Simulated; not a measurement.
# Lu2MgH6 (P-3m1): the equilibrium volume, part 2 of 3

At what volume is Lu2MgH6 (P-3m1) free of pressure?

DFT PBEsol, scalar-relativistic, plane waves, PAW.

## (3) Relaxing cell and atoms

File input.yaml:

```yaml
crystal:
  lattice:
    - [5.1935720532, 2.7e-09, 0.0]
    - [-2.596786029, 4.4977653331, 0.0]
    - [0.0, 0.0, 3.918477137]
  atoms:
    - { symbol: Lu, position: [0.3333333333, 0.6666666667, 0.259625082] }
    - { symbol: Lu, position: [0.6666666667, 0.3333333333, 0.740374918] }
    - { symbol: Mg, position: [0.0, 0.0, 0.0] }
    - { symbol: H, position: [0.8166122312, 0.1833877688, 0.2408390161] }
    - { symbol: H, position: [0.8166122312, 0.6332244624, 0.2408390161] }
    - { symbol: H, position: [0.3667755376, 0.1833877688, 0.2408390161] }
    - { symbol: H, position: [0.1833877688, 0.8166122312, 0.7591609839] }
    - { symbol: H, position: [0.6332244624, 0.8166122312, 0.7591609839] }
    - { symbol: H, position: [0.1833877688, 0.3667755376, 0.7591609839] }
basis:
  ecutwfc: 420
kpoints:
  mp_grid: { grid: [9, 9, 8] }
hamiltonian:
  xc: pbesol
scf:
  occupations: { method: gaussian, width: 0.05 }
output:
  forces: true
  stress: true
  eigenvalues: true
  write_density: true
  write_potential: true
  elf: true
  volumetric_format: npy
relax:
  adjacent_minimum: "off"
  f_tol: 0.01
  max_steps: 50
  cell: { stress_tol: 0.1 }
```

Started as:

```console
$ dft run input.yaml --threads 8 --pin off --max-ram 14336MiB --backend cpu --events-out ev --progress --plain --runs-dir out
```

Standard output:

```text
Warning: RAYON_NUM_THREADS=8 ignored (pool sized by the plan → 8); use --threads N
Engine: dft, aarch64-unknown-linux-gnu
Pseudopotentials: kind: paw
Pseudopotential: Lu, paw, valence charge 25, recommended cutoff 420 eV (normal), Lu.paw
Pseudopotential: Mg, paw, valence charge 10, recommended cutoff 420 eV (normal), Mg.paw
Pseudopotential: H, paw, valence charge 1, recommended cutoff 420 eV (normal), H.paw
Functional definition: PBEsol
  exchange = pbesol_x
  correlation = pbesol_c
Crystal: 9 atoms, lattice volume = 91.534 Å³
Basis set: ecut = 420 eV, 1783 PW (Γ), exchange–correlation on 72×72×54 points (8 copies of the dense FFT grid, shifted against one another)
Bands: 42, of which v1, the nominal top of the filled ones, is band 33 counted from 1 (32 counted from 0)
Symmetry: 12 space group operations
Space group: P-3m1 (ITA 164), of the structure as read, at distance tolerance 4.5e-5 Å
k-points: 81 of 648
Non-local potential: Lu, projectors of the file, l = 0: 3, l = 1: 2, l = 2: 2, l = 3: 3
Non-local potential: Mg, projectors of the file, l = 0: 3, l = 1: 2, l = 2: 1
Non-local potential: H, projectors of the file, l = 0: 2, l = 1: 1
PAW form: soft (Blöchl's): semilocal exchange-correlation on the pseudo side does not see the compensation charge
PAW frozen core: Lu, regenerated for the run's functional, and the local potential with it (the file was generated under x = pbe(κ = 0.804, μ = 0.2195149727645171), c = pbe(β = 0.06672455060314922))
PAW frozen core: Mg, regenerated for the run's functional, and the local potential with it (the file was generated under x = pbe(κ = 0.804, μ = 0.2195149727645171), c = pbe(β = 0.06672455060314922))
PAW one-centre angular grid: Lu, 590 points (default); XC on 64 Gauss nodes
PAW one-centre angular grid: Mg, 110 points (default); XC on 64 Gauss nodes
PAW one-centre angular grid: H, 110 points (default); XC on 64 Gauss nodes
Initial density: superposition of atomic densities (neutral atoms: chi_scale 0, normalization atom), corrected by the library's trained network
Initial wavefunctions: pseudopotential atomic-orbital guess
Functional: x = pbesol(κ = 0.804, μ = 0.12345679012345678), c = pbesol(β = 0.046)
SCF iter   1: F=—  HF=-31230.902618 eV  |F-HF|=—  |Δ(HF+E_count)|=         —  Δρ=1.13e-2  dr2=1.21e-1  ethr=1.77e-3  ⟨swp⟩=7.0  Hψ=17199  notcnv=0  defer=21
preconditioner: auto → Kerker (q_TF=auto, 2.584 Å⁻¹)  [metal: Δε(μ)=0.008 eV  Ē_g=13.102 eV  σ=0.050 eV  W_gap=0.09  n_scr=26 (ndim 8)  ℏωp=28.5 eV  f_vac=0.000  D(μ)=4.41/eV (n_scr^D=44)]
SCF iter   2: F=—  HF=-31230.876492 eV  |F-HF|=—  |Δ(HF+E_count)|=   2.61e-2  Δρ=6.23e-3  dr2=4.10e-2  ethr=1.83e-4  ⟨swp⟩=2.5  Hψ=6173  notcnv=0  defer=192
SCF iter   3: F=—  HF=-31230.865743 eV  |F-HF|=—  |Δ(HF+E_count)|=   1.07e-2  Δρ=1.19e-3  dr2=1.22e-3  ethr=6.21e-5  ⟨swp⟩=2.1  Hψ=5526  notcnv=0  defer=192
SCF iter   4: F=—  HF=-31230.864205 eV  |F-HF|=—  |Δ(HF+E_count)|=   1.54e-3  Δρ=9.25e-4  dr2=5.90e-4  ethr=1.84e-6  ⟨swp⟩=3.1  Hψ=7239  notcnv=0  defer=192
SCF iter   5: F=—  HF=-31230.864235 eV  |F-HF|=—  |Δ(HF+E_count)|=   2.96e-5  Δρ=1.90e-4  dr2=4.22e-5  ethr=8.94e-7  ⟨swp⟩=2.0  Hψ=5750  notcnv=0  defer=192
SCF iter   6: F=—  HF=-31230.864230 eV  |F-HF|=—  |Δ(HF+E_count)|=   5.04e-6  Δρ=6.40e-5  dr2=5.85e-6  ethr=6.40e-8  ⟨swp⟩=2.8  Hψ=6037  notcnv=0  defer=192
SCF iter   7: F=—  HF=-31230.864229 eV  |F-HF|=—  |Δ(HF+E_count)|=   3.27e-7  Δρ=2.74e-5  dr2=1.10e-6  ethr=8.86e-9  ⟨swp⟩=2.6  Hψ=5999  notcnv=0  defer=192
SCF iter   8: F=—  HF=-31230.864229 eV  |F-HF|=—  |Δ(HF+E_count)|=   7.02e-7  Δρ=1.10e-5  dr2=1.28e-7  ethr=1.67e-9  ⟨swp⟩=3.4  Hψ=7833  notcnv=0  defer=192
SCF iter   9: F=-31230.864228 eV  HF=-31230.864228 eV  |F-HF|=3.79e-8  |Δ(HF+E_count)|=   2.50e-8  Δρ=4.95e-6  dr2=2.91e-8  ethr=1.52e-10  ⟨swp⟩=19.3  Hψ=37645  notcnv=0
SCF 1 converged in 9 iterations: F = -31230.864228 eV  dr2 = 2.91e-8
relax step   1: F+E_penalty+E_count = -31230.86422846 eV  Δ(F+E_penalty+E_count) = +0.000e0 eV  max|allowed force component| = 4.115e-1 eV/Å  Δτ_max = 0.0000 Å  P = -6.153 GPa  Ω = 91.534 Å³  (9 SCF iters, dr2 threshold 1.00e-7 eV, accepted)
Crystal: 9 atoms, lattice volume = 85.167 Å³
Basis set: ecut = 420 eV, 1699 PW (Γ), exchange–correlation on 72×72×54 points (8 copies of the dense FFT grid, shifted against one another)
Initial density: handed on by an earlier stage of this run
Initial wavefunctions: those handed on with the density
iter 1 solved again at ethr=1.87e-4 eV; its pass at ethr=3.10e-3 eV (dr2=1.24e-1 eV) is discarded
SCF iter   1: F=—  HF=-31231.342443 eV  |F-HF|=—  |Δ(HF+E_count)|=         —  Δρ=9.35e-3  dr2=1.22e-1  ethr=1.87e-4  ⟨swp⟩=2.6  Hψ=27105  notcnv=0
preconditioner: auto → Kerker (q_TF=auto, 2.615 Å⁻¹)  [metal: Δε(μ)=0.008 eV  Ē_g=13.088 eV  σ=0.050 eV  W_gap=0.09  n_scr=26 (ndim 8)  ℏωp=29.6 eV  f_vac=0.000  D(μ)=3.67/eV (n_scr^D=26)]
SCF iter   2: F=—  HF=-31231.319623 eV  |F-HF|=—  |Δ(HF+E_count)|=   2.28e-2  Δρ=5.62e-3  dr2=6.44e-2  ethr=1.85e-4  ⟨swp⟩=3.2  Hψ=6286  notcnv=0
SCF iter   3: F=—  HF=-31231.314321 eV  |F-HF|=—  |Δ(HF+E_count)|=   5.30e-3  Δρ=3.24e-3  dr2=1.26e-2  ethr=9.76e-5  ⟨swp⟩=3.7  Hψ=7784  notcnv=0  defer=224
SCF iter   4: F=—  HF=-31231.298040 eV  |F-HF|=—  |Δ(HF+E_count)|=   1.63e-2  Δρ=2.06e-3  dr2=2.71e-3  ethr=1.90e-5  ⟨swp⟩=3.1  Hψ=8748  notcnv=0  defer=260
SCF iter   5: F=—  HF=-31231.297687 eV  |F-HF|=—  |Δ(HF+E_count)|=   3.53e-4  Δρ=1.26e-3  dr2=1.21e-3  ethr=4.10e-6  ⟨swp⟩=3.4  Hψ=8888  notcnv=0  defer=260
SCF iter   6: F=—  HF=-31231.297302 eV  |F-HF|=—  |Δ(HF+E_count)|=   3.85e-4  Δρ=3.95e-4  dr2=1.05e-4  ethr=1.84e-6  ⟨swp⟩=3.3  Hψ=7709  notcnv=0  defer=260
SCF iter   7: F=—  HF=-31231.297340 eV  |F-HF|=—  |Δ(HF+E_count)|=   3.78e-5  Δρ=2.16e-4  dr2=2.87e-5  ethr=1.59e-7  ⟨swp⟩=3.0  Hψ=6496  notcnv=0  defer=260
SCF iter   8: F=—  HF=-31231.297331 eV  |F-HF|=—  |Δ(HF+E_count)|=   9.01e-6  Δρ=3.22e-5  dr2=1.08e-6  ethr=4.35e-8  ⟨swp⟩=2.2  Hψ=5979  notcnv=0  defer=260
SCF iter   9: F=-31231.297330 eV  HF=-31231.297330 eV  |F-HF|=3.27e-8  |Δ(HF+E_count)|=   8.26e-7  Δρ=1.04e-5  dr2=6.35e-8  ethr=1.36e-9  ⟨swp⟩=22.2  Hψ=48644  notcnv=0
SCF 2 converged in 9 iterations: F = -31231.297330 eV  dr2 = 6.35e-8
relax step   2: F+E_penalty+E_count = -31231.29733002 eV  Δ(F+E_penalty+E_count) = -4.331e-1 eV  max|allowed force component| = 1.642e-1 eV/Å  Δτ_max = 0.0568 Å  P = -2.346 GPa  Ω = 85.167 Å³  energy of the carried Pulay correction = +5.392e-3 eV  (9 SCF iters, dr2 threshold 9.00e-7 eV, accepted)
Crystal: 9 atoms, lattice volume = 82.125 Å³
Basis set: ecut = 420 eV, 1613 PW (Γ), exchange–correlation on 72×72×54 points (8 copies of the dense FFT grid, shifted against one another)
iter 1 solved again at ethr=1.47e-4 eV; its pass at ethr=3.10e-3 eV (dr2=9.70e-2 eV) is discarded
SCF iter   1: F=—  HF=-31231.547053 eV  |F-HF|=—  |Δ(HF+E_count)|=         —  Δρ=8.08e-3  dr2=9.59e-2  ethr=1.47e-4  ⟨swp⟩=2.4  Hψ=25964  notcnv=0
preconditioner: auto → Kerker (q_TF=auto, 2.631 Å⁻¹)  [metal: Δε(μ)=0.005 eV  Ē_g=13.175 eV  σ=0.050 eV  W_gap=0.05  n_scr=26 (ndim 8)  ℏωp=30.1 eV  f_vac=0.000  D(μ)=4.00/eV (n_scr^D=32)]
SCF iter   2: F=—  HF=-31231.528927 eV  |F-HF|=—  |Δ(HF+E_count)|=   1.81e-2  Δρ=5.02e-3  dr2=4.86e-2  ethr=1.45e-4  ⟨swp⟩=4.1  Hψ=6062  notcnv=0
SCF iter   3: F=—  HF=-31231.524748 eV  |F-HF|=—  |Δ(HF+E_count)|=   4.18e-3  Δρ=3.13e-3  dr2=7.80e-3  ethr=7.37e-5  ⟨swp⟩=4.5  Hψ=8707  notcnv=0
SCF iter   4: F=—  HF=-31231.512072 eV  |F-HF|=—  |Δ(HF+E_count)|=   1.27e-2  Δρ=1.40e-3  dr2=1.32e-3  ethr=1.18e-5  ⟨swp⟩=3.0  Hψ=9068  notcnv=0  defer=256
SCF iter   5: F=—  HF=-31231.511848 eV  |F-HF|=—  |Δ(HF+E_count)|=   2.24e-4  Δρ=5.98e-4  dr2=2.67e-4  ethr=2.00e-6  ⟨swp⟩=3.0  Hψ=8320  notcnv=0  defer=256
SCF iter   6: F=—  HF=-31231.511782 eV  |F-HF|=—  |Δ(HF+E_count)|=   6.64e-5  Δρ=2.28e-4  dr2=3.69e-5  ethr=4.04e-7  ⟨swp⟩=3.0  Hψ=7284  notcnv=0  defer=256
SCF iter   7: F=—  HF=-31231.511787 eV  |F-HF|=—  |Δ(HF+E_count)|=   4.84e-6  Δρ=7.87e-5  dr2=5.18e-6  ethr=5.59e-8  ⟨swp⟩=2.7  Hψ=5912  notcnv=0  defer=256
SCF iter   8: F=-31231.511785 eV  HF=-31231.511785 eV  |F-HF|=2.79e-8  |Δ(HF+E_count)|=   2.10e-6  Δρ=2.14e-5  dr2=2.46e-7  ethr=1.36e-9  ⟨swp⟩=18.8  Hψ=46807  notcnv=0
SCF 3 converged in 8 iterations: F = -31231.511785 eV  dr2 = 2.46e-7
relax step   3: F+E_penalty+E_count = -31231.51178475 eV  Δ(F+E_penalty+E_count) = -2.145e-1 eV  max|allowed force component| = 1.074e-1 eV/Å  Δτ_max = 0.0208 Å  P = +0.445 GPa  Ω = 82.125 Å³  energy of the carried Pulay correction = +8.107e-3 eV  (8 SCF iters, dr2 threshold 9.00e-7 eV, accepted)
[... 13 lines left out ...]
relax step   4: F+E_penalty+E_count = -31231.54601725 eV  Δ(F+E_penalty+E_count) = -3.423e-2 eV  max|allowed force component| = 7.745e-2 eV/Å  Δτ_max = 0.0493 Å  P = +1.768 GPa  Ω = 81.557 Å³  energy of the carried Pulay correction = +8.625e-3 eV  (8 SCF iters, dr2 threshold 9.00e-7 eV, accepted)
[... 12 lines left out ...]
relax step   5: F+E_penalty+E_count = -31231.56250212 eV  Δ(F+E_penalty+E_count) = -1.648e-2 eV  max|allowed force component| = 8.718e-2 eV/Å  Δτ_max = 0.0377 Å  P = +0.233 GPa  Ω = 83.059 Å³  energy of the carried Pulay correction = +7.264e-3 eV  (7 SCF iters, dr2 threshold 9.00e-7 eV, accepted)
[... 11 lines left out ...]
relax step   6: F+E_penalty+E_count = -31231.56365614 eV  Δ(F+E_penalty+E_count) = -1.154e-3 eV  max|allowed force component| = 1.106e-2 eV/Å  Δτ_max = 0.0061 Å  P = -0.023 GPa  Ω = 83.298 Å³  energy of the carried Pulay correction = +7.049e-3 eV  (6 SCF iters, dr2 threshold 4.75e-7 eV, accepted)
[... 10 lines left out ...]
relax step   7: F+E_penalty+E_count = -31231.56374354 eV  Δ(F+E_penalty+E_count) = -8.740e-5 eV  max|allowed force component| = 2.441e-3 eV/Å  Δτ_max = 0.0025 Å  P = +0.005 GPa  Ω = 83.286 Å³  energy of the carried Pulay correction = +7.060e-3 eV  (6 SCF iters, dr2 threshold 3.14e-8 eV, accepted)
Basis set: ecut = 420 eV, 1613 PW (Γ), exchange–correlation on 72×72×48 points (8 copies of the dense FFT grid, shifted against one another)
Initial wavefunctions: pseudopotential atomic-orbital guess (no wavefunctions were taken with the density)
iter 1 solved again at ethr=5.14e-8 eV; its pass at ethr=3.10e-3 eV (dr2=3.40e-5 eV) is discarded
SCF iter   1: F=—  HF=-31231.560852 eV  |F-HF|=—  |Δ(HF+E_count)|=         —  Δρ=2.70e-4  dr2=4.46e-6  ethr=5.14e-8  ⟨swp⟩=5.1  Hψ=31145  notcnv=0
preconditioner: auto → Kerker (q_TF=auto, 2.625 Å⁻¹)  [metal: Δε(μ)=0.027 eV  Ē_g=13.153 eV  σ=0.050 eV  W_gap=0.28  n_scr=26 (ndim 8)  ℏωp=29.9 eV  f_vac=0.000  D(μ)=4.04/eV (n_scr^D=32)]
SCF iter   2: F=—  HF=-31231.560871 eV  |F-HF|=—  |Δ(HF+E_count)|=   1.89e-5  Δρ=1.47e-4  dr2=1.86e-6  ethr=6.75e-9  ⟨swp⟩=2.3  Hψ=6284  notcnv=0
SCF iter   3: F=—  HF=-31231.560880 eV  |F-HF|=—  |Δ(HF+E_count)|=   9.09e-6  Δρ=5.63e-5  dr2=1.99e-7  ethr=2.82e-9  ⟨swp⟩=2.2  Hψ=5975  notcnv=0
SCF iter   4: F=—  HF=-31231.560881 eV  |F-HF|=—  |Δ(HF+E_count)|=   1.36e-6  Δρ=4.78e-6  dr2=9.26e-9  ethr=3.02e-10  ⟨swp⟩=3.1  Hψ=7803  notcnv=0
SCF iter   5: F=—  HF=-31231.560881 eV  |F-HF|=—  |Δ(HF+E_count)|=   1.45e-8  Δρ=1.32e-6  dr2=6.61e-10  ethr=1.40e-11  ⟨swp⟩=2.8  Hψ=6572  notcnv=0
SCF iter   6: F=-31231.560881 eV  HF=-31231.560881 eV  |F-HF|=5.82e-11  |Δ(HF+E_count)|=   1.23e-9  Δρ=4.98e-7  dr2=1.07e-10  ethr=1.00e-12  ⟨swp⟩=10.0  Hψ=26160  notcnv=0
SCF 8 converged in 6 iterations: F = -31231.560881 eV  dr2 = 1.07e-10
relax step   8: F+E_penalty+E_count = -31231.56088107 eV  Δ(F+E_penalty+E_count) = +2.862e-3 eV  max|allowed force component| = 2.649e-3 eV/Å  Δτ_max = 0.0000 Å  P = -0.008 GPa  Ω = 83.286 Å³  stress off target by 8.80e-2 GPa  SCF on the basis re-selected at this cell (its energy is not comparable with the rows above)  (6 SCF iters)
basis re-selected at this cell: Δ(F+E_penalty+E_count) = +2.862e-3 eV, ΔP = -0.013 GPa vs the last step (what re-selecting the basis moved, of the pressure what is left beyond the Pulay correction that the steps carried, after the strain that the cell walked since its last selection, with what the two solves' SCF thresholds leave and, on support functions, any second-order correction that the steps lacked; it is no measure of the basis error at this ecutwfc). The dense FFT grid was sized anew with the basis: this SCF ran on 36×36×24 points, the steps before it on 36×36×27, so part of this shift can come from that change (see relax.cell in the input reference). This SCF's stress stands 8.80e-2 GPa from its target on what of the cell is left free (relax.cell.stress_tol is 1.00e-1 GPa) and its largest allowed force component is 2.65e-3 eV/Å (relax.f_tol is 1.00e-2 eV/Å): within both
SCF converged after 6 iterations
Free energy (F): -31231.560881 eV
Harris-Foulkes:  -31231.560881 eV  (|F-HF|=5.82e-11)
Internal energy: -31231.555829 eV  (E = F + TS)
E sigma→0 (E₀):  -31231.558355 eV
Entropy (-TS):   -0.005052 eV (-0.561 meV/atom)
Fermi energy:    12.872054 eV
--- Per-component energies (eV) ---
  E_band       = -345.437852
  E_kinetic    = 1003.644755
  E_local      = -15457.243894  (includes V_loc(G=0)·N_el)
  E_nonlocal   = 1265.300189
  E_hartree    = 6400.352578
  E_xc         = -519.881833
  E_vxc        = -628.319816  (∫ρ·V_xc dr)
  E_paw        = -14793.267761  (= ΣΔE_a)
  E_vpaw       = 670.483371  (= ΣTr[D̂ρ^β])
  E_aug_tail   = -0.006875  (compensation charges beyond the density's cutoff)
  E_ewald      = -9132.896186
  E_core_change = 2.443198  (= ΣΔE_core)
  E_smearing   = -0.005052  (= −TS)
  E_closure    = -0.000000  (closes the sum)
  Σ components = -31231.560881   (vs F -31231.560881, Δ=0.00e0)
--- Forces (eV/Å), atoms counted from 1 ---
  atom   1  Lu     0.00000000     0.00000000     0.00264893
  atom   2  Lu    -0.00000000     0.00000000    -0.00264893
  atom   3  Mg     0.00000000     0.00000000     0.00000000
  atom   4  H     -0.00008325     0.00004806     0.00080162
  atom   5  H      0.00000000    -0.00009612     0.00080162
  atom   6  H      0.00008325     0.00004806     0.00080162
  atom   7  H      0.00008325    -0.00004806    -0.00080162
  atom   8  H     -0.00008325    -0.00004806    -0.00080162
  atom   9  H     -0.00000000     0.00009612    -0.00080162
  max |Σ_I F_I| component: 1.08e-19 eV/Å
--- Stress (GPa, compression-positive) ---
        0.032441       0.000000      -0.000000
        0.000000       0.032441       0.000000
       -0.000000       0.000000      -0.087993
  P = ⅓ Tr σ = -0.0077 GPa (-0.077 kbar)
--- Band table (eV; the first three rows and the last of 81) ---
  k-point 0: bands = ["-63.5053", "-43.8071", "-43.7814", "-30.4671", "-30.4455", "-30.4455", "-14.6936", "-14.6936", "-14.4647", "-14.4647", "-14.4115", "-14.2917", "2.1247", "6.6046", "6.6046", "6.6371", "7.2901", "7.2901", "7.3356", "7.3485", "7.3896", "7.3896", "7.3965", "7.3965", "7.4039", "7.4100", "7.4566", "7.4620", "7.5458", "7.5458", "9.4994", "9.4994", "11.3958", "14.8556", "14.8556", "15.0631", "15.0631", "16.2475", "16.6872", "16.6872", "17.5256", "18.1462"]
  k-point 1: bands = ["-63.5053", "-43.8044", "-43.7806", "-30.4682", "-30.4454", "-30.4454", "-14.6784", "-14.6784", "-14.4665", "-14.4665", "-14.4606", "-14.3516", "2.3910", "6.6243", "6.6243", "6.8002", "7.2902", "7.2902", "7.3396", "7.3510", "7.3826", "7.3826", "7.3953", "7.3953", "7.3998", "7.4022", "7.4436", "7.4750", "7.5601", "7.5601", "9.2170", "9.2170", "11.7336", "14.6150", "14.6150", "15.1637", "15.1637", "15.5830", "16.5103", "16.8762", "16.8762", "18.3107"]
  k-point 2: bands = ["-63.5052", "-43.7973", "-43.7790", "-30.4708", "-30.4452", "-30.4452", "-14.6377", "-14.6377", "-14.5753", "-14.4947", "-14.4749", "-14.4749", "3.1382", "6.6943", "6.6943", "7.0225", "7.2809", "7.2809", "7.3494", "7.3580", "7.3761", "7.3761", "7.3817", "7.3971", "7.3989", "7.3989", "7.4142", "7.4591", "7.5786", "7.5786", "8.5862", "8.5862", "12.6884", "14.2367", "14.2367", "14.3030", "15.6025", "15.6025", "16.6313", "16.6313", "16.9048", "18.4602"]
  k-point 80: bands = ["-63.5050", "-43.7820", "-43.7820", "-30.4745", "-30.4448", "-30.4448", "-14.7798", "-14.7798", "-14.5418", "-14.5335", "-14.4644", "-14.4644", "6.1344", "6.5737", "6.8005", "6.8005", "7.0565", "7.0565", "7.3590", "7.3590", "7.3776", "7.3776", "7.4050", "7.4056", "7.4056", "7.4070", "7.4724", "7.4724", "7.4812", "7.5169", "7.5558", "7.5558", "12.9138", "13.0599", "13.9337", "13.9337", "14.3763", "14.3763", "17.4339", "18.0888", "18.0888", "18.3685"]
--- Relaxed structure (7 steps of the walk, 7 accepted, 1 SCFs on fresh bases) ---
  F+E_penalty+E_count = -31231.56088107 eV   max|allowed force component| = 2.649e-3 eV/Å   (the final SCF, on the basis selected at the relaxed cell)
  cell:  # Å, volume = 83.2857 Å³
    - [5.29128974315215, 2.787112158867374e-9, 1.8339709292345746e-26]
    - [-2.6456448739897853, 4.582391334960244, 9.622562773827808e-33]
    - [1.3837045928031005e-26, 7.988843280712826e-27, 3.4349227491883814]
  atoms:
    - { symbol: Lu, position: [0.33333333333333326, 0.6666666666666667, 0.25363511156046176] }
    - { symbol: Lu, position: [0.6666666666666666, 0.3333333333333333, 0.7463648884395384] }
    - { symbol: Mg, position: [1.1863530278282708e-19, 2.6783723891143505e-21, -3.1973029316185284e-19] }
    - { symbol: H, position: [0.8081172801475377, 0.19188271985246236, 0.24786853320379323] }
    - { symbol: H, position: [0.8081172801475377, 0.6162345602950753, 0.24786853320379323] }
    - { symbol: H, position: [0.38376543970492477, 0.19188271985246239, 0.24786853320379323] }
    - { symbol: H, position: [0.19188271985246247, 0.8081172801475377, 0.752131466796207] }
    - { symbol: H, position: [0.6162345602950752, 0.8081172801475378, 0.752131466796207] }
    - { symbol: H, position: [0.19188271985246239, 0.3837654397049248, 0.752131466796207] }
```

It took 34 s on 8 threads of Arm Neoverse V1, shared host; peak memory 0.65 GiB.

Relaxation path:

```
step  energy from step 1 (meV/atom)  largest force component (eV/Å)  pressure (GPa)  volume (Å³/atom)
   1                            0.0                           0.412           -6.15            10.170
   2                          -48.1                           0.164           -2.35             9.463
   3                          -72.0                           0.107            0.44             9.125
   4                          -75.8                           0.077            1.77             9.062
   5                          -77.6                           0.087            0.23             9.229
   6                          -77.7                           0.011           -0.02             9.255
   7                          -77.7                           0.002            0.01             9.254
   8                          -77.4                           0.003           -0.01             9.254
```

Step 1 is the start. Step 8 repeats the geometry before it on a plane-wave basis chosen anew for the final cell, which shifts the energy by +0.3 meV/atom.

Result: volume 9.254 Å³/atom, pressure -0.01 GPa, a metal on this mesh.

(Continued in part 3 of 3.)
